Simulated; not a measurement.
# TiSi: a test of stability by relaxation

The task, for TiSi: disturb the structure and relax it again.

Method: DFT r2SCAN, scalar-relativistic, plane waves, PAW.

2 further runs of the same task are left out: 2 set aside as unsound or not needed.

## Step 1: The starting structure

The structure is orthorhombic, space group Cmmm (No. 65). Conventional cell: a = 3.626 Å, b = 4.168 Å, c = 3.808 Å, α = 90.00°, β = 90.00°, γ = 90.00°. Around Ti (site symmetry mmm) lie 8 Si at 2.63 to 2.82 Å and 4 Ti at 2.76 Å. Si (site symmetry mmm) is surrounded by 8 Ti at 2.63 to 2.82 Å and 4 Si at 2.76 Å.

Structure file:

```cif
data_structure
_symmetry_space_group_name_H-M 'Cmmm'
_symmetry_Int_Tables_number 65
_cell_length_a 3.6265
_cell_length_b 4.1679
_cell_length_c 3.8077
_cell_angle_alpha 90.000
_cell_angle_beta 90.000
_cell_angle_gamma 90.000
_cell_volume 57.55
loop_
_atom_site_label
_atom_site_type_symbol
_atom_site_symmetry_multiplicity
_atom_site_Wyckoff_symbol
_atom_site_fract_x
_atom_site_fract_y
_atom_site_fract_z
_atom_site_occupancy
Ti1 Ti 2 b 0.00000 0.50000 0.00000 1
Si1 Si 2 d 0.00000 0.00000 0.50000 1
```

It is the result of an earlier relaxation at this level (volume 14.39 Å³/atom; gap on the mesh: none (metal)).

## Step 2: Zero of the scan

File input.yaml:

```yaml
crystal:
  lattice:
    - [3.6264976859, 0.0, 0.0]
    - [0.0, 7.6154738009, 0.0]
    - [0.0, 0.0, 4.1678530543]
  atoms:
    - { symbol: Ti, position: [0.0, 0.5, 0.0507583609] }
    - { symbol: Ti, position: [0.5, 0.5, 0.5507531654] }
    - { symbol: Ti, position: [0.5, 0.0, 0.550749358] }
    - { symbol: Ti, position: [0.0, 0.0, 0.0507548577] }
    - { symbol: Si, position: [0.0, 0.7500018709, 0.5507458242] }
    - { symbol: Si, position: [0.0, 0.2499981291, 0.5507458242] }
    - { symbol: Si, position: [0.5, 0.2500038708, 0.0507463049] }
    - { symbol: Si, position: [0.5, 0.7499961292, 0.0507463049] }
basis:
  ecutwfc: 500
kpoints:
  mp_grid: { grid: [10, 6, 8] }
hamiltonian:
  xc: r2scan
scf:
  occupations: { method: gaussian, width: 0.15 }
output:
  forces: true
  stress: true
  eigenvalues: true
  write_density: true
  write_potential: true
  elf: true
  volumetric_format: npy
```

Launch:

```
$ dft run input.yaml --threads 2 --pin off --max-ram 5120MiB --backend cpu --events-out ev --progress --plain --runs-dir out
```

Standard output, shortened:

```text
Warning: the atoms were moved onto the symmetric positions of the space group found under crystal.symmetry.tolerance 1.0e-5 (fractional; no operation is sought that the atoms, as they stand in a round, miss by more than twice it, and no atom is moved by as much as it), and the run uses [...]
Warning: RAYON_NUM_THREADS=2 ignored (pool sized by the plan → 2); use --threads N
[...]
Pseudopotentials: kind: paw
Pseudopotential: Ti, paw, valence charge 12, recommended cutoff 500 eV (meta_gga), Ti.paw
Pseudopotential: Si, paw, valence charge 4, recommended cutoff 500 eV (meta_gga), Si.paw
Functional definition: r2SCAN
[...]
Crystal: 8 atoms, lattice volume = 115.106 Å³
Basis set: ecut = 500 eV, 2933 PW (Γ), exchange–correlation on 108×240×128 points (64 copies of the dense FFT grid, shifted against one another)
Bands: 40, of which v1, the nominal top of the filled ones, is band 32 counted from 1 (31 counted from 0)
Symmetry: 32 space group operations
Space group: Cmmm (ITA 65), of the structure as read, at distance tolerance 4.9e-5 Å
k-points: 120 of 480
[...]
SCF iter   1: F=—  HF=-12577.894262 eV  |F-HF|=—  |Δ(HF+E_count)|=         —  Δρ=1.31e-2  dr2=1.76e-1  dr2_τ=9.23e-2  ethr=1.77e-3  ⟨swp⟩=5.8  Hψ=19872  notcnv=0
[...]
SCF iter   7: F=-12578.065306 eV  HF=-12578.065306 eV  |F-HF|=2.97e-9  |Δ(HF+E_count)|=   2.48e-8  Δρ=3.22e-6  dr2=1.04e-8  dr2_τ=8.96e-10  ethr=1.56e-10  ⟨swp⟩=12.9  Hψ=30802  notcnv=0
[...]
SCF converged after 7 iterations
Free energy (F): -12578.065306 eV
[...]
E sigma→0 (E₀):  -12578.042052 eV
Entropy (-TS):   -0.046508 eV (-5.813 meV/atom)
Fermi energy:    13.738796 eV
[...]
--- Forces (eV/Å), atoms counted from 1 ---
  atom   1  Ti     0.00000000     0.00000000     0.00000000
  atom   2  Ti    -0.00000000     0.00000000     0.00000000
  atom   3  Ti    -0.00000000     0.00000000     0.00000000
  atom   4  Ti     0.00000000     0.00000000    -0.00000000
  atom   5  Si     0.00000000     0.00000000    -0.00000000
  atom   6  Si     0.00000000     0.00000000    -0.00000000
  atom   7  Si     0.00000000     0.00000000     0.00000000
  atom   8  Si     0.00000000     0.00000000     0.00000000
[...]
--- Stress (GPa, compression-positive) ---
        0.531373      -0.000000       0.000000
        0.000000       0.194930      -0.000000
        0.000000      -0.000000      -0.676108
  P = ⅓ Tr σ = 0.0167 GPa (0.167 kbar)
--- Band table (eV; the first three rows and the last of 120) ---
[...]
```

It took 26 s on 2 threads of Oxide Virtual Turin-like (Zen 5), shared host; peak memory 0.96 GiB.

Density in a lattice plane of the grid's cell (edges 7.62 and 4.17 Å, at 0.000 of the third edge), which holds Ti and Si.

Ten even steps from ' ' (0.08 e/Å³) to '@' (9.59 e/Å³):
```
--..                  ..--..                  ..
                                                
                                                
                                                
                                                
                                                
                                                
--::                  ::--::                  ::
@@##::              ::##@@##::              ::##
@@##::              ::##@@##::              ::##
```
Columns run along the first of these edges and rows up along the second, over one cell in 24 and 10 even steps from the bottom left corner. Atoms in the plane (fractional): Ti at (0.50, 0.05), Ti at (0.00, 0.05), Si at (0.75, 0.55), Si at (0.25, 0.55).

ELF in the same plane.

Ten even steps from ' ' (0.08) to '@' (0.82):
```
**++..  ..------..  ..++**++..  ..------..  ..++
    ..--++++++++++--..      ..--++++++++++--..  
::--**%%%%++--++%%%%**--::--**%%%%++--++%%%%**--
--++%%@@##::----##@@%%++==++%%@@##----::##@@%%++
--++%%@@##::----##@@%%++==++%%@@##----::##@@%%++
::--**%%%%++--++%%%%**--::--**%%%%++--++%%%%**--
    ..--++++++++++--..      ..--++++++++++--..  
**++..  ..------..  ..++**++..  ..------..  ..++
  ==**    ::--::  ..**==  ==**..  ::--::    **==
  ==**    ::--::  ..**==  ==**..  ::--::    **==
```
Columns run along the first of these edges and rows up along the second, over one cell in 24 and 10 even steps from the bottom left corner. Atoms in the plane (fractional): Ti at (0.50, 0.05), Ti at (0.00, 0.05), Si at (0.75, 0.55), Si at (0.25, 0.55).

Both are smooth fields of the valence electrons: close to the nuclei they are not physical.

Outside the cores ELF peaks at 0.83 beside Si, off the lines to its neighbours, 0.9 Å from Si.

The reference gives a free energy of -12578.0653 eV, pressure 0.02 GPa, largest force 0.000 eV/Å and gap on the mesh none (metal).

## Step 3: The disturbance

All atoms moved at random, sigma 0.02 Å a component, cell strained at random, sigma 0.01. Displacements in the unstrained cell, with the mean shift removed:

```tsv
atom	ux (Å)	uy (Å)	uz (Å)
Ti1	-0.003	-0.014	0.000
Ti2	-0.010	0.007	-0.003
Ti3	-0.006	-0.011	0.032
Ti4	-0.018	0.004	-0.023
Si5	-0.009	0.032	-0.013
Si6	0.011	0.013	-0.012
Si7	0.023	-0.022	-0.011
Si8	0.012	-0.008	0.030
```

Strain (xx, yy, zz, yz, xz, xy; engineering shear): (0.0105, -0.0017, -0.0026, -0.0227, -0.0361, -0.0065).

## Step 4: The disturbed cell, one point

File input.yaml:

```yaml
crystal:
  lattice:
    - [3.6644054314, -0.0118370024, -0.0654955868]
    - [-0.0248571459, 7.6028845075, -0.0864188238]
    - [-0.0752726198, -0.0472959357, 4.1571414712]
  atoms:
    - { symbol: Ti, position: [-0.000773869, 0.4981039453, 0.050715746] }
    - { symbol: Ti, position: [0.4971348258, 0.5009389094, 0.5500081859] }
    - { symbol: Ti, position: [0.4982507944, -0.001477275, 0.5584755082] }
    - { symbol: Ti, position: [-0.0049775825, 0.0005047653, 0.0451603591] }
    - { symbol: Si, position: [-0.0024495599, 0.7541910855, 0.5476963315] }
    - { symbol: Si, position: [0.0031156166, 0.2517070407, 0.5477600121] }
    - { symbol: Si, position: [0.5062631706, 0.2470607777, 0.0482150318] }
    - { symbol: Si, position: [0.503436604, 0.7489707511, 0.0579688256] }
basis:
  ecutwfc: 500
kpoints:
  mp_grid: { grid: [10, 6, 8] }
hamiltonian:
  xc: r2scan
scf:
  occupations: { method: gaussian, width: 0.15 }
output:
  forces: true
  stress: true
  eigenvalues: true
  write_density: true
  write_potential: true
  elf: true
  volumetric_format: npy
```

Launch:

```
$ dft run input.yaml --threads 2 --pin off --max-ram 5120MiB --backend cpu --events-out ev --progress --plain --runs-dir out
```

Standard output:

```text
Warning: RAYON_NUM_THREADS=2 ignored (pool sized by the plan → 2); use --threads N
Engine: dft, x86_64-unknown-linux-gnu
Pseudopotentials: kind: paw
Pseudopotential: Ti, paw, valence charge 12, recommended cutoff 500 eV (meta_gga), Ti.paw
Pseudopotential: Si, paw, valence charge 4, recommended cutoff 500 eV (meta_gga), Si.paw
Functional definition: r2SCAN
  parameter k0 = 0.174
  parameter k1 = 0.065
  parameter a1 = 4.9479
  exchange = r2scan_x(k0 = k0, k1 = k1, a1 = a1)
  correlation = r2scan_c
Crystal: 8 atoms, lattice volume = 115.764 Å³
Basis set: ecut = 500 eV, 2949 PW (Γ), exchange–correlation on 108×240×128 points (64 copies of the dense FFT grid, shifted against one another)
Bands: 40, of which v1, the nominal top of the filled ones, is band 32 counted from 1 (31 counted from 0)
Symmetry: 1 space group operations
Space group: P1 (ITA 1), of the structure as read, at distance tolerance 4.9e-5 Å
k-points: 244 of 480 (time reversal used)
Non-local potential: Ti, projectors of the file, l = 0: 3, l = 1: 2, l = 2: 3, l = 3: 1
Non-local potential: Si, projectors of the file, l = 0: 2, l = 1: 2, l = 2: 2
PAW form: soft (Blöchl's): semilocal exchange-correlation on the pseudo side does not see the compensation charge
PAW frozen core: Ti, regenerated for the run's functional (the file was generated under x = pbe(κ = 0.804, μ = 0.2195149727645171), c = pbe(β = 0.06672455060314922))
PAW frozen core: Si, regenerated for the run's functional (the file was generated under x = pbe(κ = 0.804, μ = 0.2195149727645171), c = pbe(β = 0.06672455060314922))
PAW one-centre angular grid: Ti, 590 points (default); XC on 160 Gauss nodes
PAW one-centre angular grid: Si, 302 points (default); XC on 160 Gauss nodes
Initial density: superposition of atomic densities (neutral atoms: chi_scale 0, normalization atom), corrected by the library's trained network
Initial wavefunctions: pseudopotential atomic-orbital guess
Functional: x = r2scan, c = r2scan; τ floored in thin density (d = 2e-4 eV/Å³)
SCF iter   1: F=—  HF=-12577.814226 eV  |F-HF|=—  |Δ(HF+E_count)|=         —  Δρ=1.30e-2  dr2=1.75e-1  dr2_τ=9.12e-2  ethr=1.77e-3  ⟨swp⟩=5.9  Hψ=40875  notcnv=0
preconditioner: auto → Kerker (q_TF=auto, 2.472 Å⁻¹)  [metal: Δε(μ)=0.001 eV  Ē_g=5.725 eV  σ=0.150 eV  W_gap=0.00  n_scr=34 (ndim 8)  ℏωp=19.5 eV  f_vac=0.000  D(μ)=4.09/eV (n_scr^D=38)]
SCF iter   2: F=—  HF=-12577.980099 eV  |F-HF|=—  |Δ(HF+E_count)|=   1.66e-1  Δρ=4.48e-3  dr2=1.57e-2  dr2_τ=2.51e-3  ethr=2.73e-4  ⟨swp⟩=2.1  Hψ=20153  notcnv=0  defer=385
SCF iter   3: F=—  HF=-12577.982160 eV  |F-HF|=—  |Δ(HF+E_count)|=   2.06e-3  Δρ=2.56e-3  dr2=5.64e-3  dr2_τ=2.17e-4  ethr=2.45e-5  ⟨swp⟩=1.0  Hψ=9375  notcnv=0  defer=385
SCF iter   4: F=—  HF=-12577.983377 eV  |F-HF|=—  |Δ(HF+E_count)|=   1.22e-3  Δρ=9.45e-4  dr2=1.86e-3  dr2_τ=7.31e-5  ethr=8.81e-6  ⟨swp⟩=2.5  Hψ=15600  notcnv=0  defer=385
SCF iter   5: F=—  HF=-12577.983259 eV  |F-HF|=—  |Δ(HF+E_count)|=   1.18e-4  Δρ=4.10e-4  dr2=2.69e-4  dr2_τ=1.41e-5  ethr=2.91e-6  ⟨swp⟩=2.0  Hψ=11382  notcnv=0  defer=385
SCF iter   6: F=—  HF=-12577.983259 eV  |F-HF|=—  |Δ(HF+E_count)|=   3.19e-7  Δρ=1.93e-4  dr2=9.84e-5  dr2_τ=3.79e-6  ethr=4.20e-7  ⟨swp⟩=2.0  Hψ=11959  notcnv=0  defer=385
SCF iter   7: F=—  HF=-12577.983252 eV  |F-HF|=—  |Δ(HF+E_count)|=   6.86e-6  Δρ=4.59e-5  dr2=1.63e-6  dr2_τ=1.41e-7  ethr=1.54e-7  ⟨swp⟩=2.0  Hψ=10624  notcnv=0  defer=385
SCF iter   8: F=—  HF=-12577.983253 eV  |F-HF|=—  |Δ(HF+E_count)|=   8.39e-7  Δρ=1.42e-5  dr2=1.91e-7  dr2_τ=5.75e-9  ethr=2.54e-9  ⟨swp⟩=2.0  Hψ=13042  notcnv=0  defer=385
SCF iter   9: F=-12577.983253 eV  HF=-12577.983253 eV  |F-HF|=7.78e-8  |Δ(HF+E_count)|=   6.89e-8  Δρ=7.22e-6  dr2=9.14e-8  dr2_τ=4.02e-9  ethr=1.56e-10  ⟨swp⟩=12.9  Hψ=59495  notcnv=0
SCF 1 converged in 9 iterations: F = -12577.983253 eV  dr2 = 9.14e-8
SCF converged after 9 iterations
Free energy (F): -12577.983253 eV
Harris-Foulkes:  -12577.983253 eV  (|F-HF|=7.78e-8)
Internal energy: -12577.936168 eV  (E = F + TS)
E sigma→0 (E₀):  -12577.959710 eV
Entropy (-TS):   -0.047085 eV (-5.886 meV/atom)
Fermi energy:    13.660499 eV
--- Per-component energies (eV) ---
  E_band       = -559.509077
  E_kinetic    = 1270.048627
  E_local      = -3806.399537  (includes V_loc(G=0)·N_el)
  E_nonlocal   = 129.173650
  E_hartree    = 1640.470663
  E_xc         = -586.184458
  E_vxc        = -743.819794  (∫ρ·V_xc dr)
  E_paw        = -6307.338106  (= ΣΔE_a)
  E_vpaw       = -734.801959  (= ΣTr[D̂ρ^β])
  E_aug_tail   = 0.000400  (compensation charges beyond the density's cutoff)
  E_vtau       = 45.349329  (kinetic-family band-sum trace: ∫τ·v_τ [+ j·A + Jᵃ·Aᵃ] dr)
  E_ewald      = -4916.387846
  E_core_change = -1.319561  (= ΣΔE_core)
  E_smearing   = -0.047085  (= −TS)
  E_closure    = 0.000000  (closes the sum)
  Σ components = -12577.983253   (vs F -12577.983253, Δ=0.00e0)
--- Forces (eV/Å), atoms counted from 1 ---
  atom   1  Ti     0.07578927     0.06303876    -0.01479022
  atom   2  Ti     0.11985988     0.06367949     0.03631741
  atom   3  Ti    -0.03931877     0.16374547    -0.44813683
  atom   4  Ti     0.30454532    -0.04533101     0.43347688
  atom   5  Si     0.03296638    -0.39379874    -0.00640265
  atom   6  Si    -0.11580390    -0.18886440    -0.00146202
  atom   7  Si    -0.22081238     0.26235204     0.05873246
  atom   8  Si    -0.15717002     0.07517121    -0.05769967
  max |Σ_I F_I| component: 5.58e-5 eV/Å
--- Stress (GPa, compression-positive) ---
       -0.804688       0.890397       3.243897
        0.890397      -0.308134       0.400392
        3.243908       0.400392      -0.451024
  P = ⅓ Tr σ = -0.5213 GPa (-5.213 kbar)
--- Band table (eV; the first three rows and the last of 244) ---
  k-point 0: bands = ["-45.4639", "-45.4430", "-45.3090", "-45.2855", "-20.8950", "-20.8791", "-20.8741", "-20.8232", "-20.7866", "-20.7716", "-20.7048", "-20.6697", "-20.3930", "-20.3743", "-20.2400", "-20.2177", "1.0438", "2.4622", "6.5931", "7.6026", "8.4802", "9.5726", "9.6112", "9.7996", "10.6075", "11.0105", "11.6159", "11.6259", "12.2189", "12.3259", "12.5339", "12.7866", "13.2367", "14.2615", "14.3272", "15.4543", "15.5060", "15.9887", "16.0871", "16.2150"]
  k-point 1: bands = ["-45.4580", "-45.4372", "-45.3149", "-45.2913", "-20.8725", "-20.8671", "-20.8564", "-20.8174", "-20.7723", "-20.7575", "-20.7110", "-20.6754", "-20.4087", "-20.3899", "-20.2670", "-20.2446", "1.1899", "2.5707", "6.7530", "6.9564", "7.6256", "9.6022", "9.8830", "9.9131", "11.1301", "11.5730", "11.6272", "11.6832", "12.2824", "12.5677", "12.6487", "12.8751", "13.3033", "14.0389", "14.3272", "15.3684", "15.4229", "15.7358", "15.9040", "16.0606"]
  k-point 2: bands = ["-45.4413", "-45.4208", "-45.3317", "-45.3078", "-20.8489", "-20.8064", "-20.8009", "-20.7910", "-20.7321", "-20.7278", "-20.7170", "-20.6915", "-20.4532", "-20.4339", "-20.3429", "-20.3196", "1.6224", "2.8962", "5.7128", "6.3404", "7.2184", "9.6039", "10.2480", "10.4097", "11.4217", "11.5378", "11.9063", "12.2056", "12.4392", "12.9806", "13.3068", "13.3161", "13.5228", "13.7496", "14.5135", "14.9303", "15.1009", "15.2596", "15.5066", "15.7621"]
  k-point 243: bands = ["-45.3988", "-45.3773", "-45.3686", "-45.3458", "-20.9646", "-20.9528", "-20.9103", "-20.8962", "-20.7827", "-20.7634", "-20.7583", "-20.7379", "-20.3207", "-20.3002", "-20.2190", "-20.1964", "5.0661", "5.0777", "5.5696", "5.5713", "7.3250", "7.3454", "7.3844", "7.4075", "10.4174", "10.4361", "10.7148", "10.7345", "12.4261", "12.4297", "12.6088", "12.6105", "15.3120", "15.3389", "15.7570", "15.7725", "15.8288", "15.8401", "16.0391", "16.0680"]
```

Run time: 97 s. Hardware: 2 threads of Oxide Virtual Turin-like (Zen 5), shared host; peak memory 1.4 GiB.

Density in a lattice plane of the grid's cell (edges 7.60 and 4.16 Å, at 0.003 of the third edge), which holds Ti and Si.

Ten even steps from '0' (0.08 e/Å³) to '9' (9.69 e/Å³):
```
320000000002210000000002
000000000000000000000000
000000000000000000000000
000000000000000000000000
000000000000000000000000
000000000000000000000000
000000000000000000000000
210000000002320000000001
972000000027972000000027
972000000027972000000027
```
Columns run along the first of these edges and rows up along the second, over one cell in 24 and 10 even steps from the bottom left corner. Atoms in the plane (fractional): Ti at (0.50, 0.05), Ti at (0.00, 0.05), Si at (0.75, 0.55), Si at (0.25, 0.55).

ELF in the same plane.

Ten even steps from ' ' (0.07) to '@' (0.82):
```
**++..  ..------..  ..++**++..  ..------..  ::++
      --++++++++++--..      ..--++++++**++==..  
::--**%%%%++--++%%%%**--::--**%%%%++--++%%@@##==
==++%%@@##::----##@@%%++==++%%@@%%----::##@@%%++
--++%%@@##::----##@@%%++==++%%@@%%----::**@@%%++
::--**%%%%++--++%%%%**--::--**%%%%++--==##%%**--
    ..--++**++++++--..      ..--++++++++++==..  
**++..  ..------..  ..++**++..  ..------::  ..==
  ++**..  ::--::  ..**==  ++**..  ::--::    **++
  ==**..  ::--::  ..##==  ++**..  ::--::  ..##==
```
Columns run along the first of these edges and rows up along the second, over one cell in 24 and 10 even steps from the bottom left corner. Atoms in the plane (fractional): Ti at (0.50, 0.05), Ti at (0.00, 0.05), Si at (0.75, 0.55), Si at (0.25, 0.55).

Both are smooth fields of the valence electrons: close to the nuclei they are not physical.

Maxima of ELF outside the ion cores: 0.83 beside Si, off the lines to its neighbours, 0.9 Å from Si.

[end of part 1 of 2]
